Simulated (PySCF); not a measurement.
# C₃H₉Cl₃Si₂: NMR shifts, electronic excitations and K edges in gas and solvents, part 2 of 2

PySCF 2.14.0. Atoms count from 0. Earlier steps stand in the parts before.

**7. NMR shieldings: wB97X-D/pcSseg-1 in chloroform**

What the job is given:

```
{"job": {"kind": "nmr", "xc": "wB97X-D", "basis": "pcSseg-1", "solvent": "chloroform", "pop": false}, "charge": 0, "multiplicity": 1}
C     -1.433355     1.596130    -0.147234
Si    -0.864131    -0.140059     0.247642
C     -1.870181    -1.452989    -0.615490
Cl    -0.992952    -0.423581     2.319484
Si     1.396522    -0.406234    -0.261492
C      2.616857     0.461683     0.840194
Cl     1.617212     0.291293    -2.216282
Cl     1.828430    -2.439784    -0.259737
H     -0.861349     2.339491     0.427815
H     -2.500457     1.719810     0.094339
H     -1.287081     1.799210    -1.219863
H     -1.788792    -1.320368    -1.706197
H     -1.491127    -2.453359    -0.360354
H     -2.931394    -1.389470    -0.330107
H      2.440154     1.547945     0.819336
H      3.648102     0.262404     0.513042
H      2.490558     0.103039     1.873205
```

Level: GIAO wB97X-D/pcSseg-1 NMR shielding, non-relativistic, IEF-PCM chloroform.

What it wrote:

```text
coarse grid: 16960 points
cycle   1  E = -2079.2502101017  dE =  6.121e-01  |g| = 5.142e-01  |ddm| = 3.622e+00
cycle   2  E = -2079.2871054683  dE = -3.690e-02  |g| = 4.200e-01  |ddm| = 1.061e+00
cycle   3  E = -2079.3292507046  dE = -4.215e-02  |g| = 2.529e-02  |ddm| = 4.614e-01
cycle   4  E = -2079.3294860677  dE = -2.354e-04  |g| = 8.626e-03  |ddm| = 4.927e-02
cycle   5  E = -2079.3295116287  dE = -2.556e-05  |g| = 3.462e-03  |ddm| = 1.710e-02
cycle   6  E = -2079.3295153788  dE = -3.750e-06  |g| = 6.479e-04  |ddm| = 5.101e-03
final grid: 141064 points
cycle   7  E = -2079.3934744469  dE = -2.238e-04  |g| = 7.768e-03  |ddm| = 4.277e-02
cycle   8  E = -2079.3934825021  dE = -8.055e-06  |g| = 6.073e-03  |ddm| = 1.557e-02
cycle   9  E = -2079.3934902011  dE = -7.699e-06  |g| = 4.589e-04  |ddm| = 5.757e-03
cycle  10  E = -2079.3934902677  dE = -6.660e-08  |g| = 1.902e-04  |ddm| = 8.394e-04
cycle  11  E = -2079.3934902792  dE = -1.152e-08  |g| = 5.020e-05  |ddm| = 3.287e-04
cycle  12  E = -2079.3934902804  dE = -1.187e-09  |g| = 1.013e-05  |ddm| = 1.235e-04
cycle  13  E = -2079.3934902805  dE = -5.912e-11  |g| = 5.505e-06  |ddm| = 3.583e-05
converged SCF energy = -2079.3934902805

GIAO shielding tensors (ppm)
atom      isotropic    diamagn.    paramagn.     s11        s22        s33       span
  0 C      183.361     256.749     -73.388    173.362    185.964    190.758     17.397
  1 Si     322.903     880.650    -557.747    270.347    347.533    350.829     80.482
  2 C      184.360     256.140     -71.780    175.459    185.955    191.666     16.207
  3 Cl     968.070    1150.740    -182.670    917.996    968.478   1017.736     99.739
  4 Si     300.142     878.783    -578.641    280.749    288.997    330.680     49.931
  5 C      178.225     256.163     -77.938    166.625    178.385    189.666     23.041
  6 Cl     887.800    1150.319    -262.519    752.242    923.517    987.643    235.401
  7 Cl     895.066    1149.643    -254.578    765.126    928.537    991.535    226.408
  8 H       30.840      31.690      -0.850     26.743     28.798     36.979     10.236
  9 H       30.579      29.273       1.306     26.073     27.882     37.781     11.708
 10 H       30.895      31.698      -0.803     25.809     29.495     37.381     11.572
 11 H       30.946      31.089      -0.142     26.365     28.961     37.513     11.148
 12 H       30.541      30.772      -0.231     25.733     29.593     36.297     10.564
 13 H       30.642      28.860       1.782     26.102     27.826     37.998     11.897
 14 H       30.663      31.089      -0.426     26.501     28.334     37.154     10.652
 15 H       30.258      27.068       3.189     25.903     27.789     37.081     11.179
 16 H       30.407      30.470      -0.062     25.836     28.897     36.489     10.654
```

Wall time 46 s (1 thread of Intel Xeon 6975P-C, shared host); peak memory 1.2 GiB.

In short: δ C5 7.1, C0 1.4, Si4 52.7, Si1 29.9, H14 0.92, H8 0.62 ppm (means over like atoms).

**8. Excited states and response: PBE0/def2-SVPD**

Same as in step 7 but for these lines:

```diff
@@ -1,2 +1,2 @@
-{"job": {"kind": "nmr", "xc": "wB97X-D", "basis": "pcSseg-1", "solvent": "chloroform", "pop": false}, "charge": 0, "multiplicity": 1}
+{"job": {"kind": "uv", "xc": "PBE0", "basis": "def2-SVPD", "dynamic": true, "nstates": 6, "ntriplets": 0}, "charge": 0, "multiplicity": 1}
 C     -1.433355     1.596130    -0.147234
```

With the program's defaults for keys left out, this is: TDDFT PBE0/def2-SVPD, vertical, gas phase, core orbitals frozen in the response.

What it wrote:

```text
coarse grid: 16960 points
cycle   1  E = -2077.7159939158  dE =  4.287e-01  |g| = 5.507e-01  |ddm| = 5.721e+00
cycle   2  E = -2077.6896511889  dE =  2.634e-02  |g| = 6.298e-01  |ddm| = 1.868e+00
cycle   3  E = -2077.7974669269  dE = -1.078e-01  |g| = 6.303e-02  |ddm| = 1.018e+00
cycle   4  E = -2077.7986000467  dE = -1.133e-03  |g| = 2.118e-02  |ddm| = 1.473e-01
cycle   5  E = -2077.7987262675  dE = -1.262e-04  |g| = 6.450e-03  |ddm| = 4.303e-02
cycle   6  E = -2077.7987380325  dE = -1.176e-05  |g| = 6.396e-04  |ddm| = 1.185e-02
cycle   7  E = -2077.7987381278  dE = -9.533e-08  |g| = 2.609e-04  |ddm| = 1.861e-03
final grid: 141064 points
cycle   8  E = -2078.0216237006  dE = -2.844e-05  |g| = 7.394e-03  |ddm| = 8.201e-02
cycle   9  E = -2078.0216195318  dE =  4.169e-06  |g| = 8.434e-03  |ddm| = 1.906e-02
cycle  10  E = -2078.0216380814  dE = -1.855e-05  |g| = 4.188e-04  |ddm| = 9.807e-03
cycle  11  E = -2078.0216381308  dE = -4.940e-08  |g| = 8.621e-05  |ddm| = 1.037e-03
cycle  12  E = -2078.0216381325  dE = -1.744e-09  |g| = 4.104e-05  |ddm| = 2.343e-04
cycle  13  E = -2078.0216381330  dE = -5.189e-10  |g| = 7.996e-06  |ddm| = 8.858e-05
converged SCF energy = -2078.0216381330

Static polarisability (au): isotropic 130.102, principal 124.538 129.903 135.863

Singlet excitations
state   eV       nm        f      main configurations
  1   6.1536    201.5   0.05270   H->L 0.97
  2   6.3329    195.8   0.04522   H->L+1 0.96
  3   6.9740    177.8   0.01567   H->L+2 0.97
  4   7.0639    175.5   0.00219   H-1->L 0.95
  5   7.4248    167.0   0.06357   H->L+3 0.67, H->L+4 0.14
  6   7.4484    166.5   0.00525   H-1->L+1 0.49, H-2->L 0.35
```

Run time: 61 s. Hardware: 1 thread of Intel Xeon 6975P-C, shared host; peak memory 1.1 GiB.

Frontier orbitals and where they lie:

```
orbital     eV                         atoms
 HOMO−3  -9.29  Cl7 37 %, Cl3 21 %, Cl6 13 %
 HOMO−2  -9.14            Cl7 48 %, Cl6 45 %
 HOMO−1  -8.81    Cl3 52 %, C0 14 %, C2 14 %
   HOMO  -7.79  Si4 19 %, Si1 19 %, Cl3 16 %
   LUMO  -0.45  Si4 23 %, Si1 19 %, Cl6 19 %
 LUMO+1  -0.29  Si4 27 %, Cl7 21 %, Si1 15 %
 LUMO+2   0.16  Cl6 12 %, Si4 10 %, Si1 10 %
```

With each of the 6 states as a Gaussian band of 0.4 eV half-width at 1/e, the curve within the window shown has maxima at 199 nm (ε 3,800), 168 nm (ε 3,000) L/(mol cm). Beyond the last state computed it falls off for lack of states. The curve at chosen wavelengths:

```csv
nm,ε (L/mol/cm)
160,1479
163,2346
165,2785
168,3024
170,2897
173,2438
175,2080
178,1639
180,1473
183,1476
185,1653
188,2144
190,2566
193,3200
195,3534
198,3786
200,3759
203,3443
205,3093
208,2460
210,2023
213,1422
215,1082
218,682
220,486
223,279
```

Leading natural transition orbitals of singlet state 5: the hole lies on Si1, Si4 about 20 % each; Cl3, Cl6, Cl7 about 13 % each; the particle on Si4 15 %; H11, H13 about 12 % each; Cl6 12 %.

Leading natural transition orbitals of singlet state 1: the hole lies on Si1, Si4 about 18 % each; Cl3, Cl6 about 14 % each; Cl7 12 %; the particle on Si1, Si4 about 24 % each; Cl3, Cl6 about 15 % each.

Further results of this job:

```
           property  computed
  dipole moment (D)      1.88
polarisability (Å³)     19.28
 HOMO–LUMO gap (eV)      7.33
      −ε(HOMO) (eV)      7.79
C6 with itself (au)      6430
```

The fields below are evaluated on a grid from the run's orbitals.

Frontier orbitals at PBE0/def2-SVPD, with the share of their density that lies nearest to each atom:

```
orbital  energy (eV)                                                       lies on
   HOMO        -7.79  Si1, Si4 about 20 % each; Cl3, Cl6 about 14 % each; Cl7 11 %
   LUMO        -0.45            Si1, Si4 about 23 % each; Cl3, Cl6 about 16 % each
```

ELF in a plane through or near 8 of the atoms.

Ten even steps from '0' (0.00) to '9' (1.00):
```
0000000000000000000000000000
0000000000000000000000000000
0000000023444200000000000000
0000000358888620001000000000
0000001578128820178300000000
0000000477437710799610000000
0000000037787300699632100000
0000231003444322553588710000
0004999666131974883799820000
0007999649316923177478500000
0004898228748905133011000000
0000126997212356883000000000
0000028998100057567730000000
0000018998000698269993000000
0000000340004999779992000000
0000000000002999424630000000
0000000000000476100000000000
0000000000000000000000000000
0000000000000000000000000000
0000000000000000000000000000
```
The map spans 12.6 Å across and 10.6 Å up, centred on the molecule. Atoms in the plane (x, y in Å): C0 (1.2, -1.8), C2 (2.1, 1.2), C5 (-2.8, -0.2), Cl7 (-1.4, 2.7), H8 (0.4, -2.5), H9 (2.2, -2.1), H14 (-2.7, -1.2), H15 (-3.7, 0.3).

On the surface of density 0.002 e/bohr³ the electrostatic potential runs from -0.56 V near Cl3 to 1.13 V near H14.

**9. TDDFT and polarisability: PBE0/def2-SVPD in benzene**

Same as in step 8 but for these lines:

```diff
@@ -1,2 +1,2 @@
-{"job": {"kind": "uv", "xc": "PBE0", "basis": "def2-SVPD", "dynamic": true, "nstates": 6, "ntriplets": 0}, "charge": 0, "multiplicity": 1}
+{"job": {"kind": "uv", "xc": "PBE0", "basis": "def2-SVPD", "solvent": "benzene", "nstates": 6, "ntriplets": 0}, "charge": 0, "multiplicity": 1}
 C     -1.433355     1.596130    -0.147234
```

Method: TDDFT PBE0/def2-SVPD, vertical, IEF-PCM benzene (non-equilibrium linear response), core orbitals frozen in the response.

What it wrote:

```text
coarse grid: 16960 points
cycle   1  E = -2077.7207123322  dE =  4.243e-01  |g| = 5.474e-01  |ddm| = 5.721e+00
cycle   2  E = -2077.6981563394  dE =  2.256e-02  |g| = 6.142e-01  |ddm| = 1.887e+00
cycle   3  E = -2077.8011410713  dE = -1.030e-01  |g| = 5.050e-02  |ddm| = 1.000e+00
cycle   4  E = -2077.8018650815  dE = -7.240e-04  |g| = 1.885e-02  |ddm| = 1.358e-01
cycle   5  E = -2077.8019679440  dE = -1.029e-04  |g| = 5.369e-03  |ddm| = 4.090e-02
cycle   6  E = -2077.8019759660  dE = -8.022e-06  |g| = 6.276e-04  |ddm| = 1.020e-02
final grid: 141064 points
cycle   7  E = -2078.0248662205  dE = -2.792e-05  |g| = 7.687e-03  |ddm| = 8.193e-02
cycle   8  E = -2078.0248613726  dE =  4.848e-06  |g| = 8.831e-03  |ddm| = 1.990e-02
cycle   9  E = -2078.0248817858  dE = -2.041e-05  |g| = 3.702e-04  |ddm| = 1.041e-02
cycle  10  E = -2078.0248818231  dE = -3.733e-08  |g| = 8.165e-05  |ddm| = 9.592e-04
cycle  11  E = -2078.0248818247  dE = -1.553e-09  |g| = 3.551e-05  |ddm| = 2.108e-04
cycle  12  E = -2078.0248818250  dE = -3.829e-10  |g| = 7.518e-06  |ddm| = 7.793e-05
converged SCF energy = -2078.0248818250

Static polarisability (au): isotropic 149.996, principal 143.900 150.478 155.611

Singlet excitations
state   eV       nm        f      main configurations
  1   6.1182    202.6   0.07805   H->L 0.97
  2   6.3239    196.1   0.06839   H->L+1 0.97
  3   6.9962    177.2   0.02852   H->L+2 0.96
  4   7.0454    176.0   0.00283   H-1->L 0.95
  5   7.4510    166.4   0.02423   H-1->L+1 0.54, H->L+3 0.35
  6   7.4582    166.2   0.11371   H-1->L+1 0.38, H->L+3 0.36, H->L+4 0.11
```

Run time: 46 s. Hardware: 1 thread of Intel Xeon 6975P-C, shared host; peak memory 1.3 GiB.

This run: HOMO -7.72 eV, LUMO -0.40 eV; lowest singlet 6.12 eV.

**10. TDDFT and polarisability: PBE0/def2-SVPD in chloroform**

Same as in step 9 but for these lines:

```diff
@@ -1,2 +1,2 @@
-{"job": {"kind": "uv", "xc": "PBE0", "basis": "def2-SVPD", "solvent": "benzene", "nstates": 6, "ntriplets": 0}, "charge": 0, "multiplicity": 1}
+{"job": {"kind": "uv", "xc": "PBE0", "basis": "def2-SVPD", "solvent": "chloroform", "nstates": 6, "ntriplets": 0}, "charge": 0, "multiplicity": 1}
 C     -1.433355     1.596130    -0.147234
```

Level: TDDFT PBE0/def2-SVPD, vertical, IEF-PCM chloroform (non-equilibrium linear response), core orbitals frozen in the response.

What it wrote:

```text
coarse grid: 16960 points
cycle   1  E = -2077.7232402026  dE =  4.220e-01  |g| = 5.457e-01  |ddm| = 5.720e+00
cycle   2  E = -2077.7028124080  dE =  2.043e-02  |g| = 6.057e-01  |ddm| = 1.902e+00
cycle   3  E = -2077.8031729409  dE = -1.004e-01  |g| = 4.412e-02  |ddm| = 9.910e-01
cycle   4  E = -2077.8037223619  dE = -5.494e-04  |g| = 1.721e-02  |ddm| = 1.293e-01
cycle   5  E = -2077.8038096937  dE = -8.733e-05  |g| = 4.552e-03  |ddm| = 3.949e-02
cycle   6  E = -2077.8038154223  dE = -5.729e-06  |g| = 6.704e-04  |ddm| = 9.084e-03
final grid: 141064 points
cycle   7  E = -2078.0267087918  dE = -2.794e-05  |g| = 7.740e-03  |ddm| = 8.191e-02
cycle   8  E = -2078.0267040305  dE =  4.761e-06  |g| = 8.862e-03  |ddm| = 2.009e-02
cycle   9  E = -2078.0267245726  dE = -2.054e-05  |g| = 3.538e-04  |ddm| = 1.048e-02
cycle  10  E = -2078.0267246063  dE = -3.374e-08  |g| = 7.747e-05  |ddm| = 9.434e-04
cycle  11  E = -2078.0267246077  dE = -1.432e-09  |g| = 3.093e-05  |ddm| = 1.987e-04
cycle  12  E = -2078.0267246080  dE = -2.838e-10  |g| = 7.400e-06  |ddm| = 7.027e-05
converged SCF energy = -2078.0267246080

Static polarisability (au): isotropic 164.085, principal 157.868 164.785 169.602

Singlet excitations
state   eV       nm        f      main configurations
  1   6.1108    202.9   0.07632   H->L 0.97
  2   6.3304    195.9   0.06661   H->L+1 0.97
  3   7.0110    176.8   0.02833   H->L+2 0.95
  4   7.0342    176.3   0.00286   H-1->L 0.94
  5   7.4556    166.3   0.01451   H-1->L+1 0.89
  6   7.4792    165.8   0.09821   H->L+3 0.58, H->L+4 0.21
```

Run time: 46 s. Hardware: 1 thread of Intel Xeon 6975P-C, shared host; peak memory 1.3 GiB.

In short: HOMO -7.70 eV, LUMO -0.39 eV; lowest singlet 6.11 eV.

**11. K-edge absorption: BHandHLYP/def2-SVPD+aug-pcX-1+pcseg-1**

Same as in step 10 but for these lines:

```diff
@@ -1,2 +1,2 @@
-{"job": {"kind": "uv", "xc": "PBE0", "basis": "def2-SVPD", "solvent": "chloroform", "nstates": 6, "ntriplets": 0}, "charge": 0, "multiplicity": 1}
+{"job": {"kind": "xas", "xc": "BHandHLYP", "basis": {"default": "aug-pcX-1", "H": "pcseg-1", "Si": "def2-SVPD", "Cl": "def2-SVPD"}}, "charge": 0, "multiplicity": 1}
 C     -1.433355     1.596130    -0.147234
```

Level: core-valence-separated TDA BHandHLYP/aug-pcX-1 H:pcseg-1 Si:def2-SVPD Cl:def2-SVPD, K edges, non-relativistic, gas phase.

What it wrote:

```text
coarse grid: 16960 points
cycle   1  E = -2078.6096036057  dE =  5.516e-01  |g| = 5.060e-01  |ddm| = 4.987e+00
cycle   2  E = -2078.6324094964  dE = -2.281e-02  |g| = 4.362e-01  |ddm| = 1.679e+00
cycle   3  E = -2078.6846050370  dE = -5.220e-02  |g| = 4.904e-02  |ddm| = 7.127e-01
cycle   4  E = -2078.6852692224  dE = -6.642e-04  |g| = 2.236e-02  |ddm| = 1.379e-01
cycle   5  E = -2078.6854121942  dE = -1.430e-04  |g| = 3.339e-03  |ddm| = 3.698e-02
cycle   6  E = -2078.6854153592  dE = -3.165e-06  |g| = 1.094e-03  |ddm| = 7.540e-03
final grid: 141064 points
cycle   7  E = -2078.8414797780  dE = -4.185e-05  |g| = 4.186e-03  |ddm| = 4.911e-02
cycle   8  E = -2078.8414806925  dE = -9.145e-07  |g| = 3.645e-03  |ddm| = 1.045e-02
cycle   9  E = -2078.8414840565  dE = -3.364e-06  |g| = 2.148e-04  |ddm| = 4.606e-03
cycle  10  E = -2078.8414840677  dE = -1.118e-08  |g| = 1.111e-04  |ddm| = 5.250e-04
cycle  11  E = -2078.8414840715  dE = -3.751e-09  |g| = 2.055e-05  |ddm| = 2.225e-04
cycle  12  E = -2078.8414840716  dE = -1.346e-10  |g| = 6.332e-06  |ddm| = 4.131e-05
converged SCF energy = -2078.8414840716

C K edge
   eV          f      from atoms
  285.238   0.00041   C0
  285.280   0.00104   C2
  285.402   0.00086   C5
  285.711   0.00260   C2
  285.760   0.01998   C0
  285.825   0.02005   C2
  285.831   0.00300   C0
  285.860   0.00168   C5
  285.895   0.00744   C5
  286.052   0.02856   C0
  286.113   0.03414   C2
  286.122   0.03549   C5
  286.184   0.03515   C0
  286.201   0.03170   C5
  286.249   0.02995   C2
  286.416   0.03295   C5
```

Wall time 29 s (1 thread of Intel Xeon 6975P-C, shared host); peak memory 1.2 GiB.

**12. Run by run: NMR shifts**

Shifts (ppm), means over like atoms, with basis size and wall time:

```
                             run   C5   C0   H14    H8   Si4   Si1  functions  time
        PBE0/pcSseg-1 in benzene  7.0  1.4  0.89  0.61  50.7  28.2        216  36 s
     PBE0/pcSseg-1 in chloroform  7.2  1.6  0.94  0.64  51.6  29.2        216  50 s
PBE0/pcSseg-1 in tetrahydrofuran  7.3  1.6  0.96  0.65  52.0  29.6        216  36 s
     WP04/pcSseg-1 in chloroform  7.5  2.2  0.95  0.65  52.9  31.8        216  34 s
  wB97X-D/pcSseg-1 in chloroform  7.1  1.4  0.92  0.62  52.7  29.9        216  46 s
                        measured    –    –     –     –  24.7  15.0          –     –
```

Measured: solution; U. Herzog, Habilitationsschrift, TU Bergakademie Freiberg, 2002/2003.

**13. Side by side: electronic excitations**

Excitations and ground-state properties, with basis size and wall time:

```
                         run  lowest singlet (eV)  brightest (eV)      f  gap (eV)  α (Å³)  μ (D)  functions  time
              PBE0/def2-SVPD                 6.15            7.42  0.064      7.33   19.28   1.88        261  61 s
   PBE0/def2-SVPD in benzene                 6.12            7.46  0.114      7.32   22.23   2.19        261  46 s
PBE0/def2-SVPD in chloroform                 6.11            7.48  0.098      7.31   24.31   2.40        261  46 s
```

The continuum's effect on the ground state:

```
   solvent     ε  polarisation energy (Eh)  μ (D)
   benzene  2.27                   -0.0035   2.19
chloroform  4.71                   -0.0056   2.40
```

**14. Summary of results**

This closing draws on all 2 parts.

| quantity | value |
| --- | --- |
| point group | C1 |
| rotational constants (main isotopes) | 1.00, 0.62, 0.54 GHz |
| ¹³C shifts against TMS (PBE0/pcSseg-1, benzene, means over atoms taken as alike) | 7.0, 1.4 ppm |
| ¹H shifts against TMS (PBE0/pcSseg-1, benzene, means over atoms taken as alike) | 0.89, 0.61 ppm |
| ²⁹Si shifts against TMS (PBE0/pcSseg-1, benzene) | 50.7, 28.2 ppm |
| shieldings of Cl (PBE0/pcSseg-1, benzene, a mean where the table joins atoms) | Cl6 884.6, Cl3 962.8 ppm |
| measured, and computed on the same scale | Si4 δ 24.7, 50.7; Si1 δ 15.0, 28.2 ppm |
| lowest singlet (PBE0/def2-SVPD) | 6.15 eV (201 nm), f = 0.053 |
| brightest single state of those computed | state 5, 7.42 eV, f = 0.064 |
| surface potential, least and greatest | -0.56 V and 1.13 V |
| C K edge | first line 285.24 eV, strongest 286.12 eV (f = 0.035) |
| range of the shift of Si1 (PBE0/pcSseg-1 runs) | 28.2 to 29.6 ppm |
| range of the lowest singlet | 6.11 to 6.15 eV |

In words: Over 12 steps the energy fell by 0.262 eV; of the close pairs, Si4–C5 changed most, 1.913 to 1.859 Å. At PBE0/pcSseg-1: The largest span, 227 ppm, is at Cl6, Cl7, where the paramagnetic term is -265 ppm. 2 measured ²⁹Si shifts can be compared: mean absolute error 19.6 ppm, mean signed error +19.6 ppm. Vibration and temperature are missing from the calculation, and it holds one conformer, so part of the miss against the measured shifts is not the functional's. The lowest singlet, at 6.15 eV, is HOMO→LUMO 0.97 and is bright; of the 6 states computed, the strongest absorption comes from state 5 at 7.42 eV. At PBE0/def2-SVPD, counted by nearest atom on the grid, the HOMO lies on Si1, Si4 about 20 % each; Cl3, Cl6 about 14 % each, the LUMO on Si1, Si4 about 23 % each; Cl3, Cl6 about 16 % each. At the C edge the strongest single line lifts a 1s electron of C5 into several orbitals, led by LUMO+11 (weight 0.15), 0.9 eV above the first line. Absolute edge energies from this method are off by several eV; spacings are better. The lowest singlet runs from 6.11 eV (PBE0/def2-SVPD in chloroform) to 6.15 eV (PBE0/def2-SVPD), while the orbital gap spans 7.31 to 7.33 eV. The lowest state need not be the same one in every run.
